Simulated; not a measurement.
# IrRh4: from a guess to a relaxed structure, part 2 of 4

Where does this trial cell of IrRh4 go when cell and atoms are let free?

DFT PBE, scalar-relativistic, plane waves, PAW. The steps go on from the part before.

## (3) A loose first relaxation

input.yaml

```yaml
crystal:
  lattice:
    - [2.6313297, 0.0, 0.0]
    - [-1.31566485, 2.27879837, 0.0]
    - [0.0, 0.0, 22.83812294]
  atoms:
    - { symbol: Ir, position: [0.66666667, 0.33333333, 0.75] }
    - { symbol: Ir, position: [0.33333333, 0.66666667, 0.25] }
    - { symbol: Rh, position: [0.66666667, 0.33333333, 0.95] }
    - { symbol: Rh, position: [0.66666667, 0.33333333, 0.15] }
    - { symbol: Rh, position: [0.66666667, 0.33333333, 0.35] }
    - { symbol: Rh, position: [0.66666667, 0.33333333, 0.55] }
    - { symbol: Rh, position: [0.33333333, 0.66666667, 0.65] }
    - { symbol: Rh, position: [0.33333333, 0.66666667, 0.85] }
    - { symbol: Rh, position: [0.33333333, 0.66666667, 0.05] }
    - { symbol: Rh, position: [0.33333333, 0.66666667, 0.45] }
basis:
  ecutwfc: 420
kpoints:
  mp_grid: { grid: [6, 6, 1] }
hamiltonian:
  xc: pbe
scf:
  occupations: { method: gaussian, width: 0.1 }
  lower_state_search: "off"
output:
  forces: true
  stress: true
  eigenvalues: true
relax:
  adjacent_minimum: "off"
  f_tol: 0.04
  max_steps: 70
  cell: { stress_tol: 0.4 }
```

Started as:

```sh
> dft run input.yaml --threads 1 --pin off --max-ram 2560MiB --backend cpu --events-out ev --progress --plain --runs-dir out
```

Log:

```text
Warning: RAYON_NUM_THREADS=1 ignored (pool sized by the plan → 1); use --threads N
Engine: dft, x86_64-unknown-linux-gnu
Pseudopotentials: kind: paw
Pseudopotential: Ir, paw, valence charge 17, recommended cutoff 420 eV (normal), Ir.paw
Pseudopotential: Rh, paw, valence charge 17, recommended cutoff 420 eV (normal), Rh.paw
Functional definition: PBE
  parameter kappa = 0.804
  parameter beta = 0.06672455060314922
  exchange = pbe_x(kappa = kappa, mu = beta*pi^2/3)
  correlation = pbe_c(beta = beta)
Crystal: 10 atoms, lattice volume = 136.944 Å³
Basis set: ecut = 420 eV, 2735 PW (Γ), exchange–correlation on 36×36×320 points (8 copies of the dense FFT grid, shifted against one another)
Bands: 102, of which v1, the nominal top of the filled ones, is band 85 counted from 1 (84 counted from 0)
Symmetry: 24 space group operations
Space group: P63/mmc (ITA 194), of the structure as read, at distance tolerance 5.2e-5 Å
k-points: 7 of 36
Non-local potential: Ir, projectors of the file, l = 0: 3, l = 1: 2, l = 2: 2, l = 3: 1
Non-local potential: Rh, projectors of the file, l = 0: 3, l = 1: 2, l = 2: 2, l = 3: 1
PAW form: soft (Blöchl's): semilocal exchange-correlation on the pseudo side does not see the compensation charge
PAW one-centre angular grid: Ir, 590 points (default); XC on 64 Gauss nodes
PAW one-centre angular grid: Rh, 590 points (default); XC on 64 Gauss nodes
Initial density: superposition of atomic densities (neutral atoms: chi_scale 0, normalization atom), corrected by the library's trained network
Initial wavefunctions: pseudopotential atomic-orbital guess
Functional: x = pbe(κ = 0.804, μ = 0.2195149727645171), c = pbe(β = 0.06672455060314922)
SCF iter   1: F=—  HF=-75092.346278 eV  |F-HF|=—  |Δ(HF+E_count)|=         —  Δρ=2.07e-2  dr2=1.17e0  ethr=1.77e-3  ⟨swp⟩=5.6  Hψ=2340  notcnv=0  defer=11
preconditioner: auto → Kerker (q_TF=auto, 2.828 Å⁻¹)  [metal: Δε(μ)=0.011 eV  Ē_g=6.481 eV  σ=0.100 eV  W_gap=0.06  n_scr=50 (ndim 8)  ℏωp=30.1 eV  f_vac=0.000  D(μ)=12.78/eV (n_scr^D=166)]
SCF iter   2: F=—  HF=-75092.316527 eV  |F-HF|=—  |Δ(HF+E_count)|=   2.98e-2  Δρ=9.71e-3  dr2=3.26e-1  ethr=6.87e-4  ⟨swp⟩=1.0  Hψ=826  notcnv=0  defer=12
SCF iter   3: F=—  HF=-75092.305920 eV  |F-HF|=—  |Δ(HF+E_count)|=   1.06e-2  Δρ=1.74e-3  dr2=4.94e-3  ethr=1.92e-4  ⟨swp⟩=1.0  Hψ=677  notcnv=0  defer=12
SCF iter   4: F=—  HF=-75092.305497 eV  |F-HF|=—  |Δ(HF+E_count)|=   4.23e-4  Δρ=7.31e-4  dr2=2.00e-3  ethr=2.90e-6  ⟨swp⟩=2.3  Hψ=979  notcnv=0  defer=12
SCF iter   5: F=—  HF=-75092.305415 eV  |F-HF|=—  |Δ(HF+E_count)|=   8.16e-5  Δρ=1.46e-4  dr2=5.59e-5  ethr=1.18e-6  ⟨swp⟩=1.0  Hψ=677  notcnv=0  defer=12
SCF iter   6: F=—  HF=-75092.305396 eV  |F-HF|=—  |Δ(HF+E_count)|=   1.97e-5  Δρ=6.26e-5  dr2=4.95e-6  ethr=3.29e-8  ⟨swp⟩=2.0  Hψ=907  notcnv=0  defer=12
SCF iter   7: F=—  HF=-75092.305395 eV  |F-HF|=—  |Δ(HF+E_count)|=   2.08e-7  Δρ=1.05e-5  dr2=3.17e-7  ethr=2.91e-9  ⟨swp⟩=1.0  Hψ=677  notcnv=0  defer=12
SCF iter   8: F=-75092.305395 eV  HF=-75092.305395 eV  |F-HF|=3.12e-8  |Δ(HF+E_count)|=   6.64e-9  Δρ=4.52e-6  dr2=3.81e-8  ethr=5.88e-11  ⟨swp⟩=8.1  Hψ=2430  notcnv=0
SCF 1 converged in 8 iterations: F = -75092.305395 eV  dr2 = 3.81e-8
relax step   1: F+E_penalty+E_count = -75092.30539539 eV  Δ(F+E_penalty+E_count) = +0.000e0 eV  max|allowed force component| = 1.539e-1 eV/Å  Δτ_max = 0.0000 Å  P = +13.120 GPa  Ω = 136.944 Å³  (8 SCF iters, dr2 threshold 1.00e-7 eV, accepted)
Crystal: 10 atoms, lattice volume = 145.449 Å³
Basis set: ecut = 420 eV, 2827 PW (Γ), exchange–correlation on 36×36×320 points (8 copies of the dense FFT grid, shifted against one another)
Initial density: handed on by an earlier stage of this run
Initial wavefunctions: those handed on with the density
iter 1 solved again at ethr=8.05e-4 eV; its pass at ethr=3.10e-3 eV (dr2=1.37e0 eV) is discarded
SCF iter   1: F=—  HF=-75093.189496 eV  |F-HF|=—  |Δ(HF+E_count)|=         —  Δρ=1.95e-2  dr2=1.37e0  ethr=8.05e-4  ⟨swp⟩=1.9  Hψ=3322  notcnv=0
preconditioner: auto → Kerker (q_TF=auto, 2.800 Å⁻¹)  [metal: Δε(μ)=0.007 eV  Ē_g=6.063 eV  σ=0.100 eV  W_gap=0.04  n_scr=60 (ndim 8)  ℏωp=29.2 eV  f_vac=0.000  D(μ)=20.19/eV (n_scr^D=298)]
SCF iter   2: F=—  HF=-75093.155703 eV  |F-HF|=—  |Δ(HF+E_count)|=   3.38e-2  Δρ=9.04e-3  dr2=4.00e-1  ethr=8.05e-4  ⟨swp⟩=1.0  Hψ=714  notcnv=0
SCF iter   3: F=—  HF=-75093.145824 eV  |F-HF|=—  |Δ(HF+E_count)|=   9.88e-3  Δρ=1.52e-3  dr2=1.50e-2  ethr=2.35e-4  ⟨swp⟩=1.0  Hψ=714  notcnv=0
SCF iter   4: F=—  HF=-75093.145291 eV  |F-HF|=—  |Δ(HF+E_count)|=   5.33e-4  Δρ=5.08e-4  dr2=1.16e-3  ethr=8.84e-6  ⟨swp⟩=1.0  Hψ=714  notcnv=0
SCF iter   5: F=—  HF=-75093.145272 eV  |F-HF|=—  |Δ(HF+E_count)|=   1.87e-5  Δρ=1.61e-4  dr2=1.65e-4  ethr=6.85e-7  ⟨swp⟩=1.1  Hψ=715  notcnv=0
SCF iter   6: F=—  HF=-75093.145234 eV  |F-HF|=—  |Δ(HF+E_count)|=   3.84e-5  Δρ=6.19e-5  dr2=1.77e-6  ethr=9.68e-8  ⟨swp⟩=1.0  Hψ=714  notcnv=0
SCF iter   7: F=-75093.145234 eV  HF=-75093.145234 eV  |F-HF|=4.11e-8  |Δ(HF+E_count)|=   1.89e-7  Δρ=1.40e-5  dr2=1.27e-7  ethr=5.88e-10  ⟨swp⟩=5.1  Hψ=2395  notcnv=0
SCF 2 converged in 7 iterations: F = -75093.145234 eV  dr2 = 1.27e-7
relax step   2: F+E_penalty+E_count = -75093.14523382 eV  Δ(F+E_penalty+E_count) = -8.398e-1 eV  max|allowed force component| = 9.520e-2 eV/Å  Δτ_max = 0.0107 Å  P = -5.927 GPa  Ω = 145.449 Å³  energy of the carried Pulay correction = -5.725e-3 eV  (7 SCF iters, dr2 threshold 1.00e-6 eV, accepted)
Crystal: 10 atoms, lattice volume = 141.168 Å³
Basis set: ecut = 420 eV, 2755 PW (Γ), exchange–correlation on 36×36×320 points (8 copies of the dense FFT grid, shifted against one another)
iter 1 solved again at ethr=6.36e-5 eV; its pass at ethr=3.10e-3 eV (dr2=1.08e-1 eV) is discarded
SCF iter   1: F=—  HF=-75093.136264 eV  |F-HF|=—  |Δ(HF+E_count)|=         —  Δρ=7.80e-3  dr2=1.08e-1  ethr=6.36e-5  ⟨swp⟩=1.4  Hψ=3406  notcnv=0
preconditioner: auto → Kerker (q_TF=auto, 2.814 Å⁻¹)  [metal: Δε(μ)=0.005 eV  Ē_g=6.312 eV  σ=0.100 eV  W_gap=0.03  n_scr=60 (ndim 8)  ℏωp=29.6 eV  f_vac=0.000  D(μ)=18.37/eV (n_scr^D=260)]
SCF iter   2: F=—  HF=-75093.128360 eV  |F-HF|=—  |Δ(HF+E_count)|=   7.90e-3  Δρ=4.06e-3  dr2=3.11e-2  ethr=6.36e-5  ⟨swp⟩=1.0  Hψ=714  notcnv=0
SCF iter   3: F=—  HF=-75093.125292 eV  |F-HF|=—  |Δ(HF+E_count)|=   3.07e-3  Δρ=6.09e-4  dr2=8.96e-4  ethr=1.83e-5  ⟨swp⟩=1.0  Hψ=714  notcnv=0
SCF iter   4: F=—  HF=-75093.125110 eV  |F-HF|=—  |Δ(HF+E_count)|=   1.82e-4  Δρ=1.56e-4  dr2=7.34e-5  ethr=5.27e-7  ⟨swp⟩=2.6  Hψ=951  notcnv=0
SCF iter   5: F=—  HF=-75093.125101 eV  |F-HF|=—  |Δ(HF+E_count)|=   9.30e-6  Δρ=5.84e-5  dr2=7.04e-6  ethr=4.32e-8  ⟨swp⟩=2.0  Hψ=958  notcnv=0
SCF iter   6: F=-75093.125100 eV  HF=-75093.125100 eV  |F-HF|=2.99e-7  |Δ(HF+E_count)|=   8.07e-7  Δρ=1.16e-5  dr2=4.39e-7  ethr=5.88e-10  ⟨swp⟩=5.1  Hψ=2505  notcnv=0
SCF 3 converged in 6 iterations: F = -75093.125100 eV  dr2 = 4.39e-7
relax step   3: F+E_penalty+E_count = -75093.12509953 eV  Δ(F+E_penalty+E_count) = +2.013e-2 eV  max|allowed force component| = 6.608e-1 eV/Å  Δτ_max = 0.0536 Å  P = +2.905 GPa  Ω = 141.168 Å³  energy of the carried Pulay correction = -2.887e-3 eV  (6 SCF iters, dr2 threshold 1.00e-6 eV, rejected (line search))
[... 14 lines left out ...]
relax step   4: F+E_penalty+E_count = -75093.20919258 eV  Δ(F+E_penalty+E_count) = -6.396e-2 eV  max|allowed force component| = 5.559e-2 eV/Å  Δτ_max = 0.0103 Å  P = -0.931 GPa  Ω = 142.693 Å³  energy of the carried Pulay correction = -3.908e-3 eV  (8 SCF iters, accepted)
[... 11 lines left out ...]
relax step   5: F+E_penalty+E_count = -75093.21175075 eV  Δ(F+E_penalty+E_count) = -2.558e-3 eV  max|allowed force component| = 2.077e-3 eV/Å  Δτ_max = 0.0058 Å  P = +0.005 GPa  Ω = 142.174 Å³  energy of the carried Pulay correction = -3.561e-3 eV  (6 SCF iters, dr2 threshold 1.00e-6 eV, accepted)
Basis set: ecut = 420 eV, 2791 PW (Γ), exchange–correlation on 40×40×300 points (8 copies of the dense FFT grid, shifted against one another)
Initial wavefunctions: pseudopotential atomic-orbital guess (no wavefunctions were taken with the density)
iter 1 solved again at ethr=8.40e-8 eV; its pass at ethr=3.10e-3 eV (dr2=1.43e-4 eV) is discarded
SCF iter   1: F=—  HF=-75093.214252 eV  |F-HF|=—  |Δ(HF+E_count)|=         —  Δρ=7.49e-4  dr2=2.23e-5  ethr=8.40e-8  ⟨swp⟩=3.0  Hψ=4050  notcnv=0
preconditioner: auto → Kerker (q_TF=auto, 2.811 Å⁻¹)  [metal: Δε(μ)=0.003 eV  Ē_g=6.251 eV  σ=0.100 eV  W_gap=0.02  n_scr=60 (ndim 8)  ℏωp=29.5 eV  f_vac=0.000  D(μ)=20.55/eV (n_scr^D=310)]
SCF iter   2: F=—  HF=-75093.215430 eV  |F-HF|=—  |Δ(HF+E_count)|=   1.18e-3  Δρ=3.80e-4  dr2=5.44e-6  ethr=1.31e-8  ⟨swp⟩=1.0  Hψ=714  notcnv=0
SCF iter   3: F=—  HF=-75093.215762 eV  |F-HF|=—  |Δ(HF+E_count)|=   3.31e-4  Δρ=1.67e-5  dr2=5.39e-8  ethr=3.20e-9  ⟨swp⟩=1.0  Hψ=714  notcnv=0
iter 4 did not close the SCF: its close was put off for the readings that it lacked (scf_convergence_deferred on its scf_iter line)
SCF iter   4: F=-75093.215762 eV  HF=-75093.215762 eV  |F-HF|=1.89e-10  |Δ(HF+E_count)|=   5.35e-7  Δρ=2.16e-6  dr2=2.28e-9  ethr=3.17e-11  ⟨swp⟩=2.4  Hψ=1187  notcnv=0
iter 5 did not close the SCF: its close was put off for the readings that it lacked (scf_convergence_deferred on its scf_iter line)
SCF iter   5: F=-75093.215762 eV  HF=-75093.215762 eV  |F-HF|=1.75e-10  |Δ(HF+E_count)|=  5.24e-10  Δρ=5.04e-7  dr2=3.50e-10  ethr=1.34e-12  ⟨swp⟩=2.6  Hψ=1111  notcnv=0
SCF iter   6: F=-75093.215762 eV  HF=-75093.215762 eV  |F-HF|=2.91e-11  |Δ(HF+E_count)|=  1.46e-11  Δρ=2.00e-7  dr2=5.30e-11  ethr=1.00e-12  ⟨swp⟩=1.6  Hψ=1468  notcnv=0
SCF 6 converged in 6 iterations: F = -75093.215762 eV  dr2 = 5.30e-11
relax step   6: F+E_penalty+E_count = -75093.21576231 eV  Δ(F+E_penalty+E_count) = -4.012e-3 eV  max|allowed force component| = 1.835e-3 eV/Å  Δτ_max = 0.0000 Å  P = +0.037 GPa  Ω = 142.174 Å³  stress off target by 3.81e-2 GPa  SCF on the basis re-selected at this cell (its energy is not comparable with the rows above)  (6 SCF iters)
basis re-selected at this cell: Δ(F+E_penalty+E_count) = -4.012e-3 eV, ΔP = +0.032 GPa vs the last step (what re-selecting the basis moved, of the pressure what is left beyond the Pulay correction that the steps carried, after the strain that the cell walked since its last selection, with what the two solves' SCF thresholds leave and, on support functions, any second-order correction that the steps lacked; it is no measure of the basis error at this ecutwfc). The dense FFT grid was sized anew with the basis: this SCF ran on 20×20×150 points, the steps before it on 18×18×160, so part of this shift can come from that change (see relax.cell in the input reference). This SCF's stress stands 3.81e-2 GPa from its target on what of the cell is left free (relax.cell.stress_tol is 4.00e-1 GPa) and its largest allowed force component is 1.84e-3 eV/Å (relax.f_tol is 4.00e-2 eV/Å): within both
SCF converged after 6 iterations
Free energy (F): -75093.215762 eV
Harris-Foulkes:  -75093.215762 eV  (|F-HF|=2.91e-11)
Internal energy: -75093.112966 eV  (E = F + TS)
E sigma→0 (E₀):  -75093.164364 eV
Entropy (-TS):   -0.102796 eV (-10.280 meV/atom)
Fermi energy:    22.300804 eV
--- Per-component energies (eV) ---
  E_band       = -961.058269
  E_kinetic    = 5826.113507
  E_local      = -14982.904243  (includes V_loc(G=0)·N_el)
  E_nonlocal   = 2982.378260
  E_hartree    = 5335.558159
  E_xc         = -2308.963928
  E_vxc        = -2825.827968  (∫ρ·V_xc dr)
  E_paw        = -47141.737117  (= ΣΔE_a)
  E_vpaw       = -2631.941236  (= ΣTr[D̂ρ^β])
  E_aug_tail   = 0.007183  (compensation charges beyond the density's cutoff)
  E_ewald      = -24803.564786
  E_smearing   = -0.102796  (= −TS)
  E_closure    = 0.000000  (closes the sum)
  Σ components = -75093.215762   (vs F -75093.215762, Δ=0.00e0)
--- Forces (eV/Å), atoms counted from 1 ---
  atom   1  Ir     0.00000000    -0.00000000     0.00000000
  atom   2  Ir     0.00000000     0.00000000    -0.00000000
  atom   3  Rh     0.00000000    -0.00000000    -0.00164173
  atom   4  Rh     0.00000000     0.00000000     0.00183526
  atom   5  Rh     0.00000000    -0.00000000    -0.00183526
  atom   6  Rh     0.00000000    -0.00000000     0.00164173
  atom   7  Rh    -0.00000000    -0.00000000     0.00183526
  atom   8  Rh    -0.00000000    -0.00000000    -0.00183526
  atom   9  Rh    -0.00000000     0.00000000     0.00164173
  atom  10  Rh     0.00000000     0.00000000    -0.00164173
  max |Σ_I F_I| component: 2.31e-17 eV/Å
--- Stress (GPa, compression-positive) ---
        0.036573      -0.000000       0.000000
       -0.000000       0.036573       0.000000
        0.000000       0.000000       0.038113
  P = ⅓ Tr σ = 0.0371 GPa (0.371 kbar)
--- Band table (eV; the first three rows and the last of 7) ---
  k-point 0: bands = ["-70.3855", "-70.3855", "-56.5289", "-56.5288", "-56.5264", "-56.5262", "-56.4263", "-56.4263", "-56.3710", "-56.3710", "-27.3493", "-27.3493", "-26.9481", "-26.9481", "-26.9481", "-26.9481", "-24.6938", "-24.6809", "-24.5754", "-24.5496", "-24.3588", "-24.3411", "-24.1202", "-24.1202", "-24.1196", "-24.1196", "-24.1180", "-24.1180", "-24.1173", "-24.1173", "-24.1153", "-24.1105", "-24.0178", "-24.0178", "-24.0178", "-24.0178", "-23.9642", "-23.9642", "-23.9642", "-23.9642", "13.1161", "13.1559", "14.9169", "15.1413", "15.7074", "15.8118", "16.1161", "16.4967", "16.5087", "16.5212", "18.8199", "18.8199", "18.8328", "18.8328", "18.8415", "18.9844", "19.0333", "19.1607", "19.1607", "19.2330", "19.2330", "19.2922", "19.3931", "19.3931", "19.4274", "19.4414", "19.4414", "19.4453", "19.4453", "19.6271", "19.6629", "19.6629", "19.6841", "19.8242", "19.8242", "19.9483", "19.9483", "20.3275", "20.3275", "20.7441", "20.7441", "20.8175", "20.8175", "21.4901", "21.5428", "21.5428", "21.6052", "21.6052", "21.7697", "22.1350", "22.1350", "22.3038", "22.3038", "22.4455", "22.4455", "22.5539", "22.5539", "22.5765", "22.5765", "22.9916", "30.6940", "32.5520"]
  k-point 1: bands = ["-70.3761", "-70.3761", "-56.5128", "-56.5127", "-56.5111", "-56.5109", "-56.4100", "-56.4100", "-56.3608", "-56.3608", "-27.3279", "-27.3279", "-27.0875", "-27.0875", "-26.9815", "-26.9815", "-24.6485", "-24.6406", "-24.5562", "-24.5400", "-24.3787", "-24.3646", "-24.2486", "-24.2440", "-24.2193", "-24.2192", "-24.1575", "-24.1555", "-24.1511", "-24.1502", "-24.1474", "-24.1465", "-24.0841", "-24.0839", "-24.0657", "-24.0649", "-24.0481", "-24.0480", "-23.9854", "-23.9854", "14.0817", "14.1131", "15.7165", "15.9635", "16.4045", "16.4533", "16.6814", "17.1308", "17.1355", "17.2267", "18.0336", "18.1503", "18.2470", "18.4249", "18.4519", "18.5268", "18.7969", "18.8389", "18.9144", "19.0248", "19.1062", "19.1835", "19.2601", "19.3225", "19.4737", "19.4823", "19.5159", "19.5723", "19.5851", "19.7111", "19.7332", "19.8985", "19.9178", "19.9761", "20.0877", "20.1728", "20.1929", "20.2258", "20.2458", "20.3703", "20.5622", "20.5688", "20.6950", "20.7195", "20.9474", "20.9668", "21.4793", "21.5115", "21.8409", "21.9217", "22.1471", "22.3007", "22.5829", "22.7253", "22.7690", "23.0563", "23.3173", "24.9054", "25.0560", "26.4780", "30.6070", "32.6817"]
  k-point 2: bands = ["-70.3571", "-70.3571", "-56.4806", "-56.4805", "-56.4800", "-56.4800", "-56.3754", "-56.3754", "-56.3426", "-56.3426", "-27.3592", "-27.3592", "-27.2852", "-27.2852", "-27.0478", "-27.0478", "-24.5711", "-24.5685", "-24.5522", "-24.5502", "-24.4926", "-24.4825", "-24.4746", "-24.4645", "-24.3883", "-24.3859", "-24.3150", "-24.3134", "-24.2125", "-24.2111", "-24.2057", "-24.2041", "-24.2034", "-24.2031", "-24.1437", "-24.1432", "-24.1061", "-24.1059", "-24.0297", "-24.0296", "15.4379", "15.4478", "16.3102", "16.3245", "16.5768", "16.6461", "16.7729", "16.9798", "17.0135", "17.1427", "17.4560", "17.5935", "17.6858", "17.8326", "17.9402", "18.1917", "18.2577", "18.3410", "18.4449", "18.9097", "19.1783", "19.3012", "19.3981", "19.5727", "19.5999", "19.7144", "19.9253", "20.0172", "20.0778", "20.1172", "20.1663", "20.6963", "20.8147", "20.8388", "20.9133", "20.9952", "21.0250", "21.6935", "21.7637", "21.7742", "21.8358", "21.8697", "21.9576", "22.0270", "22.0955", "22.0988", "22.1153", "22.1961", "22.4679", "22.5409", "22.6371", "22.7296", "22.8104", "22.8889", "23.0155", "24.5572", "24.7908", "27.2870", "27.5076", "30.4500", "30.6018", "32.2498"]
  k-point 6: bands = ["-70.3429", "-70.3429", "-56.4566", "-56.4566", "-56.4565", "-56.4565", "-56.3390", "-56.3390", "-56.3390", "-56.3390", "-27.3352", "-27.3352", "-27.3264", "-27.3264", "-27.2528", "-27.2528", "-24.5200", "-24.5200", "-24.5198", "-24.5198", "-24.4648", "-24.4648", "-24.4644", "-24.4644", "-24.4626", "-24.4602", "-24.4476", "-24.4447", "-24.3432", "-24.3425", "-24.3250", "-24.3250", "-24.3245", "-24.3245", "-24.2437", "-24.2435", "-24.1644", "-24.1644", "-24.1643", "-24.1643", "16.6080", "16.6982", "17.1484", "17.1484", "17.2211", "17.2627", "17.2627", "17.4441", "17.4441", "17.6295", "17.6706", "17.8441", "17.8441", "17.8773", "17.8773", "17.9301", "18.2414", "18.3853", "18.5295", "18.5699", "19.0318", "19.0318", "19.0434", "19.0434", "19.0878", "19.0878", "19.2975", "19.2975", "19.3200", "19.3200", "20.3680", "20.4431", "20.4634", "20.6324", "20.6977", "20.8036", "20.9163", "21.9268", "21.9857", "22.3106", "22.3106", "22.3952", "22.3952", "22.4248", "22.4248", "22.4825", "22.4825", "22.6662", "22.6704", "22.6704", "27.5338", "27.5338", "28.3572", "28.7193", "28.7193", "28.8170", "28.8170", "29.1999", "29.2284", "29.3149", "29.3149", "29.5126"]
--- Relaxed structure (5 steps of the walk, 4 accepted, 1 SCFs on fresh bases) ---
  F+E_penalty+E_count = -75093.21576231 eV   max|allowed force component| = 1.835e-3 eV/Å   (the final SCF, on the basis selected at the relaxed cell)
  cell:  # Å, volume = 142.1737 Å³
    - [2.7424354306367884, 3.2608968027581e-33, 9.744874592878897e-20]
    - [-1.3712177153183942, 2.375018751169976, -4.872437296439642e-20]
    - [8.457877543373972e-19, -2.161786024604154e-32, 21.828092946029834]
  atoms:
    - { symbol: Ir, position: [0.6666666666666666, 0.3333333333333333, 0.75] }
    - { symbol: Ir, position: [0.3333333333333333, 0.6666666666666666, 0.25] }
    - { symbol: Rh, position: [0.6666666666666666, 0.3333333333333333, 0.9503460125118031] }
    - { symbol: Rh, position: [0.6666666666666666, 0.3333333333333333, 0.1502909616042074] }
    - { symbol: Rh, position: [0.6666666666666666, 0.3333333333333333, 0.34970903839579254] }
    - { symbol: Rh, position: [0.6666666666666666, 0.3333333333333333, 0.5496539874881967] }
    - { symbol: Rh, position: [0.3333333333333333, 0.6666666666666666, 0.6502909616042074] }
    - { symbol: Rh, position: [0.3333333333333333, 0.6666666666666666, 0.8497090383957925] }
    - { symbol: Rh, position: [0.3333333333333333, 0.6666666666666666, 0.04965398748819676] }
    - { symbol: Rh, position: [0.3333333333333333, 0.6666666666666666, 0.45034601251180323] }
```

It took 51 s on 1 thread of Intel Xeon Platinum 8259CL at 2.50GHz (Skylake/Cascade Lake), shared host; peak memory 0.5 GiB.

Step by step:

```csv
step,E - E(step 1) (eV/cell),largest force component (eV/Å),pressure (GPa),volume (Å³)
1,0.0000,0.1539,13.12,136.94
2,-0.8398,0.0952,-5.93,145.45
3,-0.8197,0.6608,2.91,141.17
4,-0.9038,0.0556,-0.93,142.69
5,-0.9064,0.0021,0.01,142.17
6,-0.9104,0.0018,0.04,142.17
```

Step 1 is the start. Step 6 repeats the geometry before it on a plane-wave basis chosen anew for that cell, so its energy need not be comparable with the rows above. Step 3 was tried and not accepted.

|  | before | after | change |
| --- | --- | --- | --- |
| a (Å) | 2.631 | 2.742 | +4.2 % |
| b (Å) | 2.631 | 2.742 | +4.2 % |
| c (Å) | 22.838 | 21.828 | -4.4 % |
| volume (Å³/atom) | 13.69 | 14.22 | +3.8 % |
| shortest distance (Å) | 2.631 | 2.684 | +2.0 % |
| space group (0.01 Å) | P6_3/mmc | P6_3/mmc | same |

The run keeps the 24 symmetry operations of the start, so it could not have lowered the symmetry.

(Part 2 of 4 ends here.)
